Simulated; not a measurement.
# CH₇AlN₂: a spread of methods and bases

Aim: run CH₇AlN₂ under a spread of inputs, and see what each costs and gives.

Computed with an electronic-structure code, Gaussian basis. Level: the settings change from run to run.

### 1 The molecule

An earlier PBE0-D4 in a triple-zeta def2 set relaxation fixed the geometry.

11 atoms, charge 0, spin multiplicity 1.

Atoms are counted from 1 here; the program's logs count them from 0.

Bond lengths: N1–C2 1.528 Å, N1–Al3 2.023 Å, N1–H5 1.011 Å, N1–H6 1.011 Å, C2–Al3 1.946 Å, C2–H7 1.088 Å, C2–H8 1.088 Å, Al3–N4 1.783 Å, Al3–H9 1.586 Å, N4–H10 1.006 Å, N4–H11 1.006 Å. Angles: C2–N1–Al3 64.7°, C2–N1–H5 113.2°, C2–N1–H6 114.0°, Al3–N1–H5 121.2°, Al3–N1–H6 125.7°, H5–N1–H6 109.0°, N1–C2–Al3 70.0°, N1–C2–H7 110.2°, N1–C2–H8 110.6°, Al3–C2–H7 122.3°, Al3–C2–H8 124.5°, H7–C2–H8 109.5°, N1–Al3–C2 45.3°, N1–Al3–N4 115.6°, N1–Al3–H9 109.0°, C2–Al3–N4 119.3°, C2–Al3–H9 120.6°, N4–Al3–H9 120.0° and more.

### 2 rPW86-PBE/cc-pVTZ

This run has rVV10 dispersion.

The input, in.yaml:

```yaml
crystal:
  periodic: [false, false, false]
  atoms:
    - {symbol: N, position_ang: [-1.198154, 0.512087, 0.240878]}
    - {symbol: C, position_ang: [-0.064482, 1.259123, -0.460950]}
    - {symbol: Al, position_ang: [0.656947, -0.222043, 0.573955]}
    - {symbol: N, position_ang: [1.037709, -1.756835, -0.249920]}
    - {symbol: H, position_ang: [-1.833085, 0.058749, -0.401571]}
    - {symbol: H, position_ang: [-1.730693, 1.082095, 0.883265]}
    - {symbol: H, position_ang: [-0.019728, 2.288394, -0.112417]}
    - {symbol: H, position_ang: [-0.207053, 1.246290, -1.539554]}
    - {symbol: H, position_ang: [1.020030, -0.034565, 2.106661]}
    - {symbol: H, position_ang: [1.280827, -2.610188, 0.224912]}
    - {symbol: H, position_ang: [1.122984, -1.880006, -1.244759]}
basis:
  gaussian: {orbitals: cc-pVTZ}
hamiltonian: {xc: {name: rPW86-PBE}, dispersion: rvv10}
output: {forces: true}
```

The run is started by

```sh
> dft run in.yaml --threads 2 --pin off --events-out ev --progress --plain --max-ram 4352MiB
```

Standard output (excerpt; [...] marks lines left out):

```text
Functional definition: rPW86-PBE+rVV10
  name "rPW86-PBE+rVV10"
  cite "Murray, Lee & Langreth, J. Chem. Theory Comput. 5, 2754 (2009) doi:10.1021/ct900365q"
  cite "Perdew, Burke & Ernzerhof, Phys. Rev. Lett. 77, 3865 (1996) doi:10.1103/PhysRevLett.77.3865"
  cite "Vydrov & Van Voorhis, J. Chem. Phys. 133, 244103 (2010) doi:10.1063/1.3521275"
  cite "Sabatini, Gorni & de Gironcoli, Phys. Rev. B 87, 041108(R) (2013) doi:10.1103/PhysRevB.87.041108"
  parent "pbe"
[...]
1207 factors; their error is unknown
[...]
mean field -10742.90346935 eV, -394.7944206970 hartree, gradient 3.0e-5 eV, S^2 0.000000; 0 other end points of the search recorded, 0 dependent functions left out
[...]
reference -10742.90359177 eV, -394.7944251960 hartree; 20, 20 occupied and 202, 202 virtual orbitals, 1207 factors
Total energy: -10742.90359177 eV, -394.7944251960 hartree
Atom 0 at    -1.198154     0.512087     0.240878 Å, force    -0.251824    -0.204194     0.204766 eV/Å
Atom 1 at    -0.064482     1.259123    -0.460950 Å, force     0.256321     0.334570    -0.285703 eV/Å
Atom 2 at     0.656947    -0.222043     0.573955 Å, force     0.261319     0.116166     0.320218 eV/Å
Atom 3 at     1.037709    -1.756835    -0.249920 Å, force    -0.003838    -0.085867    -0.033313 eV/Å
Atom 4 at    -1.833085     0.058749    -0.401571 Å, force    -0.197856    -0.111349    -0.164630 eV/Å
Atom 5 at    -1.730693     1.082095     0.883265 Å, force    -0.178109     0.154858     0.167028 eV/Å
Atom 6 at    -0.019728     2.288394    -0.112417 Å, force     0.017520     0.099116     0.018057 eV/Å
Atom 7 at    -0.207053     1.246290    -1.539554 Å, force    -0.000450     0.009057    -0.107302 eV/Å
Atom 8 at     1.020030    -0.034565     2.106661 Å, force     0.000480    -0.005092     0.047616 eV/Å
Atom 9 at     1.280827    -2.610188     0.224912 Å, force     0.059651    -0.250289     0.106809 eV/Å
Atom 10 at     1.122984    -1.880006    -1.244759 Å, force     0.036785    -0.056976    -0.273546 eV/Å
Dipole moment:    -0.531604     0.089135    -0.275000 e Å
```

It took 11 s on 2 threads of Arm Neoverse V1, shared host.

Largest force 0.509 eV/Å, dipole 2.91 D.

### 3 SPW92/cc-pVTZ-DK

This run has multiplicity 3, atoms shaken by 0.03 Å.

The input, in.yaml:

```yaml
crystal:
  periodic: [false, false, false]
  atoms:
    - {symbol: N, position_ang: [-1.214516, 0.450309, 0.201178]}
    - {symbol: C, position_ang: [-0.065939, 1.238780, -0.473877]}
    - {symbol: Al, position_ang: [0.631226, -0.176958, 0.552638]}
    - {symbol: N, position_ang: [1.058180, -1.740193, -0.244288]}
    - {symbol: H, position_ang: [-1.850140, 0.036573, -0.410584]}
    - {symbol: H, position_ang: [-1.731427, 1.108990, 0.881749]}
    - {symbol: H, position_ang: [-0.015219, 2.280900, -0.103828]}
    - {symbol: H, position_ang: [-0.208293, 1.293581, -1.537156]}
    - {symbol: H, position_ang: [1.040130, -0.037546, 2.140692]}
    - {symbol: H, position_ang: [1.310358, -2.662626, 0.241600]}
    - {symbol: H, position_ang: [1.144447, -1.916703, -1.264400]}
basis:
  gaussian: {orbitals: cc-pVTZ-DK}
magnetization: {spin_polarized: true, initial_magnetization: 2}
hamiltonian: {xc: {name: SPW92}}
output: {forces: true}
```

Same command.

Standard output (excerpt; [...] marks lines left out):

```text
Functional definition: SPW92
  name "SPW92"
  cite "Dirac, Proc. Camb. Phil. Soc. 26, 376 (1930) doi:10.1017/S0305004100016108"
  cite "Slater, Phys. Rev. 81, 385 (1951) doi:10.1103/PhysRev.81.385"
  cite "Perdew & Wang, Phys. Rev. B 45, 13244 (1992) doi:10.1103/PhysRevB.45.13244"
[...]
1211 factors; their error is unknown
[...]
mean field -10675.03962304 eV, -392.3004703448 hartree, gradient 1.2e-5 eV, S^2 2.002660; 8 other end points of the search recorded, 0 dependent functions left out
[...]
reference -10675.03966897 eV, -392.3004720328 hartree; 21, 19 occupied and 201, 203 virtual orbitals, 1211 factors
Total energy: -10675.03966897 eV, -392.3004720328 hartree
Relativity: scalar
Atom 0 at    -1.214516     0.450309     0.201178 Å, force     2.847344     3.169730     0.955883 eV/Å
Atom 1 at    -0.065939     1.238780    -0.473877 Å, force    -2.417065     0.987784    -0.236556 eV/Å
Atom 2 at     0.631226    -0.176958     0.552638 Å, force     0.457977    -1.448522     2.094733 eV/Å
Atom 3 at     1.058180    -1.740193    -0.244288 Å, force     0.408043    -1.658604    -0.149177 eV/Å
Atom 4 at    -1.850140     0.036573    -0.410584 Å, force    -1.470683    -1.464862    -1.926179 eV/Å
Atom 5 at    -1.731427     1.108990     0.881749 Å, force     0.132316    -0.163590     0.221974 eV/Å
Atom 6 at    -0.015219     2.280900    -0.103828 Å, force    -0.144216    -0.082176     0.699265 eV/Å
Atom 7 at    -0.208293     1.293581    -1.537156 Å, force     0.364266    -0.523321    -0.797248 eV/Å
Atom 8 at     1.040130    -0.037546     2.140692 Å, force     0.000941     0.111668    -0.688029 eV/Å
Atom 9 at     1.310358    -2.662626     0.241600 Å, force     0.093652     0.860796    -0.131673 eV/Å
Atom 10 at     1.144447    -1.916703    -1.264400 Å, force    -0.272575     0.211098    -0.042993 eV/Å
Dipole moment:     0.082815     0.032814    -0.341608 e Å
```

It took 13 s on 2 threads of Arm Neoverse V1, shared host; peak memory 0.62 GiB.

Largest force 4.367 eV/Å, dipole 1.70 D, ⟨S²⟩ 2.003.

### 4 BCCD(T)/def2-SVPD

Set apart from the defaults: atoms shaken by 0.15 Å, density fitting with def2-universal-jkfit, a point charge of 2.00 e beside it, 2 DIIS vectors.

The input, in.yaml:

```yaml
crystal:
  periodic: [false, false, false]
  atoms:
    - {symbol: N, position_ang: [-1.152121, 0.621116, 0.410304]}
    - {symbol: C, position_ang: [-0.322844, 1.496449, -0.634000]}
    - {symbol: Al, position_ang: [0.572429, -0.189610, 0.623536]}
    - {symbol: N, position_ang: [1.018800, -1.594277, -0.167347]}
    - {symbol: H, position_ang: [-1.647389, 0.046303, -0.451578]}
    - {symbol: H, position_ang: [-1.685629, 1.104681, 0.814743]}
    - {symbol: H, position_ang: [-0.137229, 2.215282, -0.190157]}
    - {symbol: H, position_ang: [-0.148525, 1.300934, -1.432820]}
    - {symbol: H, position_ang: [0.832818, -0.024003, 2.039403]}
    - {symbol: H, position_ang: [1.357973, -2.813722, 0.198537]}
    - {symbol: H, position_ang: [1.225206, -1.836753, -0.904569]}
basis:
  gaussian: {orbitals: def2-SVPD, fitting: {mean_field: def2-universal-jkfit}, point_charges: [{charge: 2.00, position_ang: [6.258, -0.469, -0.854]}]}
hamiltonian: {xc: {name: HF}}
correlation: {method: bccd_t, diis_vectors: 2}
```

The command is unchanged.

Standard output (excerpt; [...] marks lines left out):

```text
Functional definition: HF
  name "HF"
  cite "Fock, Z. Phys. 61, 126 (1930) doi:10.1007/BF01340294"
  parent pbe
[...]
483 factors; integrals over basis functions are off by at most 3.7e-1 eV
[...]
mean field -10673.75849766 eV, -392.2533898556 hartree, gradient 2.7e-6 eV, S^2 0.000000; 0 other end points of the search recorded, 0 dependent functions left out
8 core orbitals not correlated: weight in the atoms' cores, before any rotation towards them, 1.000 or more for the frozen orbitals, at most 0.000 for the correlated occupied ones
reference -10673.75849766 eV, -392.2533898556 hartree; 12, 12 occupied and 120, 120 virtual orbitals, 483 factors
second order -16.26264153 eV of doubles, -0.00000000 eV of singles
cycle   1  -16.90902151 eV  change   -6.5e-1 eV  update   9.5e-2
[...]
cycle  12  -17.41339129 eV  change   -2.4e-6 eV  update   2.7e-5
perturbative correction -0.62729277 eV, -0.0230525840 hartree
Total energy: -10691.79918171 eV, -392.9163727662 hartree
```

It took 18 s on 2 threads of Arm Neoverse V1, shared host; peak memory 0.86 GiB.

### 5 revPBE/aug-cc-pVDZ

Set apart from the defaults: charge +1, multiplicity 2, coordinates scaled by 0.92, finite nuclei, high accuracy, the search for lower states set to light.

The input, in.yaml:

```yaml
crystal:
  periodic: [false, false, false]
  atoms:
    - {symbol: N, position_ang: [-1.102301, 0.471120, 0.221608]}
    - {symbol: C, position_ang: [-0.059323, 1.158393, -0.424074]}
    - {symbol: Al, position_ang: [0.604391, -0.204279, 0.528039]}
    - {symbol: N, position_ang: [0.954693, -1.616288, -0.229926]}
    - {symbol: H, position_ang: [-1.686438, 0.054049, -0.369446]}
    - {symbol: H, position_ang: [-1.592238, 0.995527, 0.812604]}
    - {symbol: H, position_ang: [-0.018150, 2.105323, -0.103424]}
    - {symbol: H, position_ang: [-0.190489, 1.146587, -1.416389]}
    - {symbol: H, position_ang: [0.938427, -0.031799, 1.938128]}
    - {symbol: H, position_ang: [1.178361, -2.401373, 0.206919]}
    - {symbol: H, position_ang: [1.033145, -1.729605, -1.145178]}
basis:
  gaussian: {orbitals: aug-cc-pVDZ, nuclear_model: gaussian}
total_charge: 1
magnetization: {spin_polarized: true, initial_magnetization: 1}
hamiltonian: {xc: {name: revPBE}}
accuracy: high
scf: {lower_state_search: light}
output: {forces: true}
```

The command is unchanged.

Standard output (excerpt; [...] marks lines left out):

```text
Functional definition: revPBE
  name "revPBE"
  cite "Zhang & Yang, Phys. Rev. Lett. 80, 890 (1998) doi:10.1103/PhysRevLett.80.890"
  cite "Perdew, Burke & Ernzerhof, Phys. Rev. Lett. 77, 3865 (1996) doi:10.1103/PhysRevLett.77.3865"
[...]
3095 factors; integrals over basis functions are off by at most 3.7e-9 eV
[...]
mean field -10715.58708368 eV, -393.7905620394 hartree, gradient 1.7e-8 eV, S^2 0.753397; 2 other end points of the search recorded, 0 dependent functions left out
[...]
reference -10715.58710260 eV, -393.7905627348 hartree; 20, 19 occupied and 139, 140 virtual orbitals, 3095 factors
Total energy: -10715.58710260 eV, -393.7905627348 hartree
Atom 0 at    -1.102301     0.471120     0.221608 Å, force     2.125461    -0.305471    -0.518567 eV/Å
Atom 1 at    -0.059323     1.158393    -0.424074 Å, force    -1.279767     1.216195    -0.911637 eV/Å
Atom 2 at     0.604391    -0.204279     0.528039 Å, force     2.414083     0.694399     4.826554 eV/Å
Atom 3 at     0.954693    -1.616288    -0.229926 Å, force    -0.927197     0.321921    -0.386291 eV/Å
Atom 4 at    -1.686438     0.054049    -0.369446 Å, force    -3.404168    -2.883870    -3.349100 eV/Å
Atom 5 at    -1.592238     0.995527     0.812604 Å, force    -2.644669     2.748164     4.147322 eV/Å
Atom 6 at    -0.018150     2.105323    -0.103424 Å, force     1.003077     4.145042     1.735554 eV/Å
Atom 7 at    -0.190489     1.146587    -1.416389 Å, force     0.103886    -0.455221    -4.591868 eV/Å
Atom 8 at     0.938427    -0.031799     1.938128 Å, force     0.498444     0.336091     2.067271 eV/Å
Atom 9 at     1.178361    -2.401373     0.206919 Å, force     1.758175    -4.858926     2.774433 eV/Å
Atom 10 at     1.033145    -1.729605    -1.145178 Å, force     0.352675    -0.958324    -5.793672 eV/Å
Dipole moment:    -0.454973     0.042465    -0.420894 e Å
```

Wall time 34 s (2 threads of Arm Neoverse V1, shared host); peak memory 0.79 GiB.

Largest force 5.883 eV/Å, ⟨S²⟩ 0.753.

### 6 B2GP-PLYP/def2-TZVP

Set apart from the defaults: coordinates scaled by 0.92.

Edit in.yaml of step 5 so:

```diff
@@ -15,8 +15,4 @@
 basis:
-  gaussian: {orbitals: aug-cc-pVDZ, nuclear_model: gaussian}
-total_charge: 1
-magnetization: {spin_polarized: true, initial_magnetization: 1}
-hamiltonian: {xc: {name: revPBE}}
-accuracy: high
-scf: {lower_state_search: light}
+  gaussian: {orbitals: def2-TZVP}
+hamiltonian: {xc: {name: B2GP-PLYP}}
 output: {forces: true}
```

Launched as before.

Standard output (excerpt; [...] marks lines left out):

```text
Functional definition: B2GP-PLYP
  name "B2GP-PLYP"
  cite "Karton, Tarnopolsky, Lamère, Schatz & Martin, J. Phys. Chem. A 112, 12868 (2008) doi:10.1021/jp801805p"
  cite "Becke, Phys. Rev. A 38, 3098 (1988) doi:10.1103/PhysRevA.38.3098"
  cite "Lee, Yang & Parr, Phys. Rev. B 37, 785 (1988) doi:10.1103/PhysRevB.37.785"
[...]
1163 factors; integrals over basis functions are off by at most 1.2e-3 eV
[...]
mean field -10712.65948819 eV, -393.6829748895 hartree, gradient 2.9e-6 eV, S^2 0.000000; 0 other end points of the search recorded, 0 dependent functions left out
8 core orbitals not correlated: weight in the atoms' cores, before any rotation towards them, 1.000 or more for the frozen orbitals, at most 0.000 for the correlated occupied ones
reference -10712.65961217 eV, -393.6829794458 hartree; 12, 12 occupied and 152, 152 virtual orbitals, 1163 factors
[...]
Atom 1 at    -0.059323     1.158393    -0.424074 Å, force     1.844035     1.006045    -0.983408 eV/Å
Atom 2 at     0.604391    -0.204279     0.528039 Å, force     1.105270     0.925940     2.181058 eV/Å
Atom 3 at     0.954693    -1.616288    -0.229926 Å, force    -0.368669     0.270863     0.154448 eV/Å
Atom 4 at    -1.686438     0.054049    -0.369446 Å, force    -2.923276    -2.241088    -2.789646 eV/Å
Atom 5 at    -1.592238     0.995527     0.812604 Å, force    -2.444553     2.449301     3.057257 eV/Å
Atom 6 at    -0.018150     2.105323    -0.103424 Å, force     0.334607     3.562232     1.059320 eV/Å
Atom 7 at    -0.190489     1.146587    -1.416389 Å, force    -0.279865     0.058056    -3.714630 eV/Å
Atom 8 at     0.938427    -0.031799     1.938128 Å, force     0.528991     0.291937     2.140796 eV/Å
Atom 9 at     1.178361    -2.401373     0.206919 Å, force     1.124823    -4.083902     2.227741 eV/Å
Atom 10 at     1.033145    -1.729605    -1.145178 Å, force     0.420498    -0.622612    -4.726411 eV/Å
Dipole moment:    -0.549367     0.069847    -0.289107 e Å
```

Wall time 12 s (2 threads of Arm Neoverse V1, shared host); peak memory 0.55 GiB.

Largest force 4.786 eV/Å, dipole 3.00 D.

[end of part 1 of 2]
